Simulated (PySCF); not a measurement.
# C₇H₄ClFO: NMR shifts in gas and solvents, part 1 of 2

Aim: compute the NMR shifts of C₇H₄ClFO (`O=C(Cl)c1ccc(F)cc1`), and see what a dielectric continuum does where one was used.

The runs use PySCF 2.14.0, with density-fitted response routines of our own; the level of theory stands in each step. All values are computed, except where a source is named. Atoms count from 0, in the outputs and in this text.

**Measured values to compare with.**

G. Saielli, R. Bini, A. Bagno, Computational 19F NMR. 2. Organic compounds, RSC Adv. 2014, ESI (exp. from Berger-Braun-Kalinowski 1994 and Everett 1995) reports: 19F shift of F7 against CFCl3 (phase not stated) -101.4 ppm.

The runs below are set against these values where they give the same quantity.

## Step 1: The molecule as given

14 atoms, charge 0, multiplicity 1; geometry from: GFN2-xTB. The atoms were then displaced at random by about 0.01 Å, so the start is not that level's minimum.

Bonds of the start (Å): O0–C1 1.18, C1–Cl2 1.76, C1–C3 1.43, C3–C4 1.42, C4–C5 1.38, C5–C6 1.37, C6–F7 1.33, C6–C8 1.38, C8–C9 1.38, C9–C3 1.41, C4–H10 1.08, C5–H11 1.08, C8–H12 1.10, C9–H13 1.08.

## Step 2: Relaxing the molecule at PBE0-D3(BJ)/def2-TZVP

Job settings and geometry (Å):

```
{"job": {"xc": "PBE0", "basis": "def2-TZVP", "d3": "d3bj", "grid": 2, "shake": 0.01, "kind": "geom"}, "charge": 0, "multiplicity": 1}
O      2.871430     1.343290    -0.329000
C      2.299670     0.339130    -0.077160
Cl     3.275730    -1.080700     0.286020
C      0.893310     0.108850    -0.026930
C      0.285680    -1.134770     0.274290
C     -1.088450    -1.264330     0.309910
C     -1.869300    -0.171010     0.030370
F     -3.197420    -0.302020     0.052670
C     -1.339380     1.074650    -0.260060
C      0.032090     1.199010    -0.294920
H      0.912090    -1.976870     0.510580
H     -1.540480    -2.213910     0.554650
H     -2.017880     1.911260    -0.503070
H      0.475780     2.152350    -0.535090
```

Launch:

```bash
$ OMP_NUM_THREADS=2 python probes_run.py task.json out
```

The driver reads the jobs from task.json and runs them one after another.

The program printed:

```text
step   0  E = -903.98159298  max force = 0.052919
step   1  E = -903.98441081  max force = 0.006237
step   2  E = -903.98501680  max force = 0.002718
step   3  E = -903.98506751  max force = 0.003324
step   4  E = -903.98516376  max force = 0.001061
step   5  E = -903.98517257  max force = 0.002033
step   6  E = -903.98521433  max force = 0.000879
step   7  E = -903.98522897  max force = 0.000903
step   8  E = -903.98524388  max force = 0.000339
optimisation converged
```

It took 10 min on 2 threads of AMD EPYC, shared host; peak memory 2.6 GiB.

The steps of the relaxation:

```
step  energy from step 0 (eV)  largest force component (eV/Å)
   0                   0.0000                          2.7212
   1                  -0.0767                          0.3207
   2                  -0.0932                          0.1398
   3                  -0.0945                          0.1709
   4                  -0.0972                          0.0546
   5                  -0.0974                          0.1045
   6                  -0.0985                          0.0452
   7                  -0.0989                          0.0464
   8                  -0.0993                          0.0174
```

Close pairs (by a distance rule), those that changed most:

```
  bond  before (Å)  after (Å)  change (Å)
 C1–C3       1.426      1.473      +0.047
C1–Cl2       1.761      1.788      +0.027
 C3–C4       1.417      1.392      -0.024
C8–H12       1.104      1.083      -0.022
 C3–C9       1.415      1.397      -0.018
 C5–C6       1.372      1.382      +0.010
C4–H10       1.076      1.081      +0.006
C9–H13       1.079      1.083      +0.004
```

The final coordinates are the input of the step that follows.

```
                         at the end point                value
rotational constants (GHz, main isotopes)  3.081, 0.616, 0.514
                        dipole moment (D)                 2.55
```

## Step 3: Nuclear shieldings: PBE0/pcSseg-2

Job settings and geometry (Å):

```
{"job": {"kind": "nmr", "xc": "PBE0", "basis": "pcSseg-2"}, "charge": 0, "multiplicity": 1}
O      2.888812     1.259462    -0.399822
C      2.322654     0.230452    -0.239754
Cl     3.269831    -1.284403    -0.164431
C      0.866969     0.064402    -0.086603
C      0.241495    -1.169894     0.068336
C     -1.132638    -1.243703     0.199646
C     -1.864327    -0.071101     0.175031
F     -3.188017    -0.139307     0.301346
C     -1.271505     1.170793     0.023333
C      0.100262     1.231987    -0.108363
H      0.834618    -2.074046     0.085632
H     -1.641643    -2.191259     0.319901
H     -1.886546     2.061573     0.009788
H      0.601826     2.183676    -0.230465
```

With the program's defaults for keys left out, this is: GIAO PBE0/pcSseg-2 NMR shielding, non-relativistic, gas phase.

The program printed:

```text
coarse grid: 13880 points
cycle   1  E = -903.8156890734  dE =  1.959e+00  |g| = 9.186e-01  |ddm| = 3.498e+00
cycle   2  E = -903.2705797981  dE =  5.451e-01  |g| = 1.937e+00  |ddm| = 2.692e+00
cycle   3  E = -903.9593783206  dE = -6.888e-01  |g| = 2.641e-01  |ddm| = 2.122e+00
cycle   4  E = -903.9728006159  dE = -1.342e-02  |g| = 1.008e-01  |ddm| = 3.770e-01
cycle   5  E = -903.9746330356  dE = -1.832e-03  |g| = 2.683e-02  |ddm| = 1.065e-01
cycle   6  E = -903.9747910047  dE = -1.580e-04  |g| = 8.803e-03  |ddm| = 3.440e-02
cycle   7  E = -903.9748085056  dE = -1.750e-05  |g| = 3.404e-03  |ddm| = 1.018e-02
cycle   8  E = -903.9748113217  dE = -2.816e-06  |g| = 7.531e-04  |ddm| = 4.335e-03
final grid: 134504 points
cycle   9  E = -903.9765840867  dE = -1.083e-04  |g| = 1.100e-02  |ddm| = 9.048e-02
cycle  10  E = -903.9765260762  dE =  5.801e-05  |g| = 2.057e-02  |ddm| = 2.304e-02
cycle  11  E = -903.9766061616  dE = -8.009e-05  |g| = 2.609e-03  |ddm| = 1.734e-02
cycle  12  E = -903.9766073993  dE = -1.238e-06  |g| = 7.765e-04  |ddm| = 3.362e-03
cycle  13  E = -903.9766075101  dE = -1.108e-07  |g| = 2.074e-04  |ddm| = 7.076e-04
cycle  14  E = -903.9766075166  dE = -6.495e-09  |g| = 5.505e-05  |ddm| = 2.114e-04
cycle  15  E = -903.9766075172  dE = -5.198e-10  |g| = 1.690e-05  |ddm| = 7.205e-05
converged SCF energy = -903.9766075172

GIAO shielding tensors (ppm)
atom      isotropic    diamagn.    paramagn.     s11        s22        s33       span
  0 O     -218.844     395.861    -614.705   -592.852   -324.090    260.410    853.261
  1 C        4.790     251.272    -246.482    -92.047     35.388     71.029    163.076
  2 Cl     537.898    1145.900    -608.001    141.372    518.101    954.222    812.850
  3 C       48.556     255.719    -207.163    -37.761     32.866    150.564    188.324
  4 C       38.236     256.170    -217.934    -62.423      7.574    169.557    231.979
  5 C       61.927     255.073    -193.147    -25.612     44.247    167.145    192.757
  6 C        4.858     251.994    -247.137    -89.552     22.449     81.676    171.228
  7 F      275.475     468.014    -192.539    187.107    267.455    371.863    184.756
  8 C       61.664     255.878    -194.214    -25.710     43.601    167.101    192.811
  9 C       41.547     255.134    -213.587    -66.939     14.612    176.968    243.908
 10 H       22.714      32.175      -9.461     18.083     20.658     29.401     11.318
 11 H       24.116      30.621      -6.505     20.699     24.060     27.589      6.890
 12 H       24.126      30.670      -6.543     20.721     24.254     27.404      6.683
 13 H       22.902      32.608      -9.706     18.874     22.202     27.630      8.757
```

Run time: 2.8 min. Hardware: 2 threads of AMD EPYC, shared host; peak memory 2.8 GiB.

Shifts follow as δ = σ(reference) − σ, with reference shieldings (ppm) from runs at the same level and on the same kind of geometry: 1H TMS 31.52, 13C TMS 186.0, 19F CFCl3 174.3, 17O H2O 329.5, 35Cl HCl 946. The references are single molecules in the gas phase, so shifts against H2O, NH3, PH3, H3PO4 or CFCl3 are not on the usual liquid scales and can be off by tens of ppm. Atoms listed in one row are averaged.

```
   atoms                       environment  σ (ppm)  δ (ppm)  measured
      C1                   carbonyl carbon      4.8    181.2         –
      C6  aromatic carbon bearing fluorine      4.9    181.2         –
  C4, C9                       aromatic CH     39.9    146.1         –
      C3       substituted aromatic carbon     48.6    137.5         –
  C5, C8                       aromatic CH     61.8    124.2         –
H10, H13        hydrogen on an aromatic CH    22.81     8.71         –
H11, H12        hydrogen on an aromatic CH    24.12     7.40         –
      O0                   carbonyl oxygen   -218.8    548.4         –
     Cl2              chlorine bonded to C      538      408         –
      F7                     aryl fluorine    275.5   -101.2    -101.4
```

Measured data from: G. Saielli, R. Bini, A. Bagno, Computational 19F NMR. 2. Organic compounds, RSC Adv. 2014, ESI (exp. from Berger-Braun-Kalinowski 1994 and Everett 1995), against CFCl3.

Charges from the same density, by scheme (e):

```
 atoms  Mulliken    IAO  Hirshfeld  ESP fit
    O0     -0.33  -0.37      -0.20    -0.36
    C1      0.48   0.37       0.17     0.35
   Cl2     -0.16  -0.10      -0.04    -0.14
    C3     -0.02  -0.08      -0.03     0.14
C4, C9     -0.04  -0.11      -0.03    -0.21
C5, C8     -0.09  -0.19      -0.06    -0.23
    C6      0.41   0.33       0.11     0.37
    F7     -0.26  -0.26      -0.07    -0.20
```

Mayer bond orders: O0–C1 1.95, C1–Cl2 0.85, C1–C3 1.10, C3–C4 1.39, C4–C5 1.39, C5–C6 1.46, C6–F7 0.85, C6–C8 1.44, C8–C9 1.39, C9–C3 1.38.

Ring of atoms C3, C4, C5, C6, C8, C9: NICS(0) -9.6, NICS(1) -9.8, NICS(1)zz -26.1 ppm (means of both faces).

The fields below are evaluated on a grid from the run's orbitals.

Frontier orbitals at PBE0/pcSseg-2, with the share of their density that lies nearest to each atom:

```
orbital  energy (eV)                                  lies on
   HOMO        -8.01  C3, C6 about 24 % each; C5 11 %; F7 9 %
   LUMO        -2.23                C1 24 %; O0 17 %; C6 14 %
```

ELF in a plane through or near 14 of the atoms.

Ten even steps from ' ' (0.00) to '@' (1.00):
```
                                                        
                                                        
                                                        
                      ::--      ::##**--                
        ..--++++::  ::@@@@**    %%@@@@@@--              
      ::==**##%%**  ==@@@@%%..::%%@@@@@@::              
    ::**%%++::##%%::--@@@@##****++@@@@==                
    ==##%%::**..##::  ++==++**####--++    --==..        
    ==##%%##--##**::::**%%==++**++@@##::**%%##==        
    ::++******%%++**##--++##::..++==++**##++%%++        
            --==##--@@::--##::..++##--==##%%%%==        
        ::++##%%**====++%%##++**--**%%::::****--        
      ::**%%##**%%==  --++**..%%::--##==                
      ..++%%%%%%%%==  ##@@##++**++@@@@@@==              
        ..--++##**....@@@@@@++..==@@@@@@%%..            
            ..::..  ..%%@@@@--  ::%%@@@@##              
                      --**++      ::==::                
                                                        
                                                        
                                                        
```
The map spans 11.7 Å across and 9.6 Å up, centred on the molecule. Atoms in the plane (x, y in Å): O0 (-2.9, -1.3), C1 (-2.3, -0.2), Cl2 (-3.3, 1.3), C3 (-0.9, -0.1), C4 (-0.2, 1.2), C5 (1.1, 1.3), C6 (1.9, 0.1), F7 (3.2, 0.2), C8 (1.3, -1.2), C9 (-0.1, -1.2), H10 (-0.8, 2.1), H11 (1.7, 2.2), H12 (1.9, -2.1), H13 (-0.6, -2.2).

On the surface of density 0.002 e/bohr³ the electrostatic potential runs, from the 1st to the 99th percentile, from -1.26 V near O0 to 1.45 V near H11.

## Step 4: Shielding tensors: KT3/pcSseg-2

Settings changed since step 3:

```diff
@@ -1,2 +1,2 @@
-{"job": {"kind": "nmr", "xc": "PBE0", "basis": "pcSseg-2"}, "charge": 0, "multiplicity": 1}
+{"job": {"kind": "nmr", "xc": "KT3", "basis": "pcSseg-2", "pop": false}, "charge": 0, "multiplicity": 1}
 O      2.888812     1.259462    -0.399822
```

Method: GIAO KT3/pcSseg-2 NMR shielding, non-relativistic, gas phase.

The program printed:

```text
coarse grid: 13880 points
cycle   1  E = -914.0842070794  dE =  1.702e+00  |g| = 1.097e+00  |ddm| = 4.227e+00
cycle   2  E = -912.5185517112  dE =  1.566e+00  |g| = 2.866e+00  |ddm| = 5.737e+00
cycle   3  E = -914.2148270181  dE = -1.696e+00  |g| = 6.108e-01  |ddm| = 5.254e+00
cycle   4  E = -914.2968662898  dE = -8.204e-02  |g| = 2.118e-01  |ddm| = 1.056e+00
cycle   5  E = -914.3037531510  dE = -6.887e-03  |g| = 1.046e-01  |ddm| = 3.188e-01
cycle   6  E = -914.3062783138  dE = -2.525e-03  |g| = 3.700e-02  |ddm| = 1.569e-01
cycle   7  E = -914.3066380890  dE = -3.598e-04  |g| = 1.450e-02  |ddm| = 4.514e-02
cycle   8  E = -914.3066864285  dE = -4.834e-05  |g| = 4.525e-03  |ddm| = 1.616e-02
cycle   9  E = -914.3066911760  dE = -4.747e-06  |g| = 1.860e-03  |ddm| = 6.220e-03
final grid: 134504 points
cycle  10  E = -914.3188104197  dE = -5.637e-04  |g| = 3.287e-02  |ddm| = 4.901e-01
cycle  11  E = -914.3181434599  dE =  6.670e-04  |g| = 6.444e-02  |ddm| = 8.969e-02
cycle  12  E = -914.3188932775  dE = -7.498e-04  |g| = 1.794e-02  |ddm| = 7.968e-02
cycle  13  E = -914.3189545105  dE = -6.123e-05  |g| = 5.614e-03  |ddm| = 2.050e-02
cycle  14  E = -914.3189600532  dE = -5.543e-06  |g| = 7.943e-04  |ddm| = 5.256e-03
cycle  15  E = -914.3189601981  dE = -1.449e-07  |g| = 2.145e-04  |ddm| = 1.342e-03
cycle  16  E = -914.3189602054  dE = -7.262e-09  |g| = 1.415e-04  |ddm| = 3.968e-04
cycle  17  E = -914.3189602103  dE = -4.961e-09  |g| = 5.193e-05  |ddm| = 1.700e-04
cycle  18  E = -914.3189602111  dE = -7.651e-10  |g| = 6.647e-06  |ddm| = 7.101e-05
converged SCF energy = -914.3189602111

GIAO shielding tensors (ppm)
atom      isotropic    diamagn.    paramagn.     s11        s22        s33       span
  0 O     -175.062     395.629    -570.690   -490.373   -274.104    239.291    729.663
  1 C       13.029     250.303    -237.274    -69.976     32.452     76.611    146.587
  2 Cl     549.415    1147.265    -597.850    182.235    533.598    932.412    750.178
  3 C       56.056     264.145    -208.089    -20.570     41.780    146.958    167.528
  4 C       48.277     260.842    -212.566    -42.524     22.978    164.375    206.899
  5 C       69.667     258.664    -188.997     -9.444     56.015    162.429    171.873
  6 C       13.173     255.037    -241.864    -65.618     26.216     78.922    144.541
  7 F      260.514     467.254    -206.740    174.290    254.249    353.003    178.713
  8 C       69.653     259.405    -189.752     -9.005     55.704    162.260    171.265
  9 C       51.822     259.092    -207.271    -45.709     30.207    170.966    216.676
 10 H       23.132      31.758      -8.626     18.616     21.362     29.419     10.804
 11 H       24.503      29.761      -5.257     21.294     24.641     27.575      6.281
 12 H       24.529      29.718      -5.188     21.325     24.868     27.395      6.070
 13 H       23.360      31.979      -8.619     19.443     22.982     27.655      8.213
```

Wall time 2.6 min (2 threads of AMD EPYC, shared host); peak memory 2.1 GiB.

This run: δ C1 170.2, C6 170.1, C4 133.2, C3 127.2, H10 8.38, H11 7.11 ppm (means over like atoms).

## Step 5: NMR shieldings: wB97X-D/pcSseg-2

Settings changed since step 4:

```diff
@@ -1,2 +1,2 @@
-{"job": {"kind": "nmr", "xc": "KT3", "basis": "pcSseg-2", "pop": false}, "charge": 0, "multiplicity": 1}
+{"job": {"kind": "nmr", "xc": "wB97X-D", "basis": "pcSseg-2", "pop": false}, "charge": 0, "multiplicity": 1}
 O      2.888812     1.259462    -0.399822
```

Level: GIAO wB97X-D/pcSseg-2 NMR shielding, non-relativistic, gas phase.

The program printed:

```text
coarse grid: 13880 points
cycle   1  E = -904.2493425680  dE =  2.318e+00  |g| = 1.017e+00  |ddm| = 3.382e+00
cycle   2  E = -904.0102748525  dE =  2.391e-01  |g| = 1.607e+00  |ddm| = 2.223e+00
cycle   3  E = -904.4493883840  dE = -4.391e-01  |g| = 1.514e-01  |ddm| = 1.498e+00
cycle   4  E = -904.4531884872  dE = -3.800e-03  |g| = 7.768e-02  |ddm| = 2.025e-01
cycle   5  E = -904.4542761576  dE = -1.088e-03  |g| = 1.501e-02  |ddm| = 7.728e-02
cycle   6  E = -904.4543304203  dE = -5.426e-05  |g| = 6.875e-03  |ddm| = 2.681e-02
cycle   7  E = -904.4543427221  dE = -1.230e-05  |g| = 1.789e-03  |ddm| = 1.114e-02
cycle   8  E = -904.4543446248  dE = -1.903e-06  |g| = 8.202e-04  |ddm| = 5.352e-03
final grid: 134504 points
cycle   9  E = -904.4639187402  dE = -2.637e-04  |g| = 9.473e-03  |ddm| = 1.036e-01
cycle  10  E = -904.4639159954  dE =  2.745e-06  |g| = 1.077e-02  |ddm| = 2.117e-02
cycle  11  E = -904.4639346411  dE = -1.865e-05  |g| = 1.013e-03  |ddm| = 8.660e-03
cycle  12  E = -904.4639347262  dE = -8.512e-08  |g| = 7.854e-04  |ddm| = 1.827e-03
cycle  13  E = -904.4639348401  dE = -1.139e-07  |g| = 1.775e-04  |ddm| = 6.684e-04
cycle  14  E = -904.4639348473  dE = -7.205e-09  |g| = 5.971e-05  |ddm| = 2.713e-04
cycle  15  E = -904.4639348486  dE = -1.291e-09  |g| = 1.490e-05  |ddm| = 1.039e-04
cycle  16  E = -904.4639348488  dE = -2.271e-10  |g| = 5.791e-06  |ddm| = 6.235e-05
converged SCF energy = -904.4639348488

GIAO shielding tensors (ppm)
atom      isotropic    diamagn.    paramagn.     s11        s22        s33       span
  0 O     -224.202     396.120    -620.322   -606.776   -332.049    266.217    872.992
  1 C        3.328     250.154    -246.826    -96.275     36.580     69.678    165.953
  2 Cl     534.947    1146.290    -611.343    132.155    500.872    971.813    839.658
  3 C       47.233     256.121    -208.888    -41.539     33.232    150.006    191.545
  4 C       36.574     254.059    -217.484    -66.625      6.447    169.901    236.526
  5 C       60.959     252.885    -191.926    -28.285     43.888    167.275    195.560
  6 C        3.305     251.950    -248.645    -94.547     22.646     81.817    176.365
  7 F      283.564     469.624    -186.060    197.551    278.029    375.112    177.560
  8 C       60.616     253.709    -193.093    -28.567     43.132    167.281    195.849
  9 C       39.596     253.009    -213.414    -71.521     13.172    177.136    248.657
 10 H       22.800      32.233      -9.433     18.211     20.707     29.482     11.271
 11 H       24.210      30.636      -6.426     20.769     24.166     27.695      6.926
 12 H       24.219      30.694      -6.475     20.796     24.352     27.509      6.713
 13 H       22.970      32.664      -9.693     18.967     22.210     27.734      8.767
```

Wall time 3.6 min (2 threads of AMD EPYC, shared host); peak memory 2.8 GiB.

Key values: δ C6 183.0, C1 183.0, C4 148.2, C3 139.1, H10 8.75, H11 7.42 ppm (means over like atoms).

## Step 6: NMR shieldings: B97-2/pcSseg-2

Settings changed since step 5:

```diff
@@ -1,2 +1,2 @@
-{"job": {"kind": "nmr", "xc": "wB97X-D", "basis": "pcSseg-2", "pop": false}, "charge": 0, "multiplicity": 1}
+{"job": {"kind": "nmr", "xc": "B97-2", "basis": "pcSseg-2", "pop": false}, "charge": 0, "multiplicity": 1}
 O      2.888812     1.259462    -0.399822
```

With the program's defaults for keys left out, this is: GIAO B97-2/pcSseg-2 NMR shielding, non-relativistic, gas phase.

The program printed:

```text
coarse grid: 13880 points
cycle   1  E = -904.3343165345  dE =  1.908e+00  |g| = 9.554e-01  |ddm| = 3.485e+00
cycle   2  E = -903.6908061092  dE =  6.435e-01  |g| = 2.062e+00  |ddm| = 3.004e+00
cycle   3  E = -904.4845677502  dE = -7.938e-01  |g| = 3.020e-01  |ddm| = 2.420e+00
cycle   4  E = -904.5026040129  dE = -1.804e-02  |g| = 1.100e-01  |ddm| = 4.400e-01
cycle   5  E = -904.5047423890  dE = -2.138e-03  |g| = 3.226e-02  |ddm| = 1.215e-01
cycle   6  E = -904.5049720029  dE = -2.296e-04  |g| = 1.014e-02  |ddm| = 4.184e-02
cycle   7  E = -904.5049956641  dE = -2.366e-05  |g| = 4.062e-03  |ddm| = 1.212e-02
cycle   8  E = -904.5049997049  dE = -4.041e-06  |g| = 8.448e-04  |ddm| = 4.836e-03
final grid: 134504 points
cycle   9  E = -904.4982812089  dE = -1.441e-04  |g| = 9.093e-03  |ddm| = 1.253e-01
cycle  10  E = -904.4982652566  dE =  1.595e-05  |g| = 1.215e-02  |ddm| = 1.833e-02
cycle  11  E = -904.4982888623  dE = -2.361e-05  |g| = 3.540e-03  |ddm| = 1.423e-02
cycle  12  E = -904.4982911422  dE = -2.280e-06  |g| = 9.176e-04  |ddm| = 3.955e-03
cycle  13  E = -904.4982912683  dE = -1.260e-07  |g| = 2.085e-04  |ddm| = 8.463e-04
cycle  14  E = -904.4982912763  dE = -8.063e-09  |g| = 7.178e-05  |ddm| = 2.691e-04
cycle  15  E = -904.4982912774  dE = -1.033e-09  |g| = 3.343e-05  |ddm| = 8.810e-05
cycle  16  E = -904.4982912777  dE = -2.942e-10  |g| = 5.075e-06  |ddm| = 3.273e-05
converged SCF energy = -904.4982912777

GIAO shielding tensors (ppm)
atom      isotropic    diamagn.    paramagn.     s11        s22        s33       span
  0 O     -204.706     396.170    -600.875   -563.015   -309.568    258.466    821.480
  1 C        6.859     251.633    -244.774    -87.318     35.394     72.501    159.819
  2 Cl     543.079    1146.366    -603.287    153.432    522.088    953.716    800.284
  3 C       50.665     256.486    -205.821    -33.224     35.184    150.035    183.259
  4 C       40.667     256.600    -215.932    -57.942     11.287    168.658    226.599
  5 C       63.897     255.362    -191.465    -21.675     47.039    166.325    188.000
  6 C        7.299     252.341    -245.042    -83.764     24.142     81.521    165.284
  7 F      276.823     468.334    -191.511    189.299    269.013    372.158    182.859
  8 C       63.676     256.162    -192.486    -21.682     46.456    166.255    187.937
  9 C       43.799     255.531    -211.732    -62.283     18.198    175.482    237.765
 10 H       22.894      32.328      -9.434     18.287     20.890     29.505     11.218
 11 H       24.294      30.681      -6.387     20.896     24.286     27.701      6.805
 12 H       24.307      30.721      -6.414     20.922     24.484     27.516      6.594
 13 H       23.086      32.764      -9.678     19.082     22.429     27.747      8.665
```

Run time: 2.8 min. Hardware: 2 threads of AMD EPYC, shared host; peak memory 2.8 GiB.

In short: δ C1 178.5, C6 178.1, C4 143.1, C3 134.7, H10 8.65, H11 7.34 ppm (means over like atoms).

(Continued in part 2 of 2.)
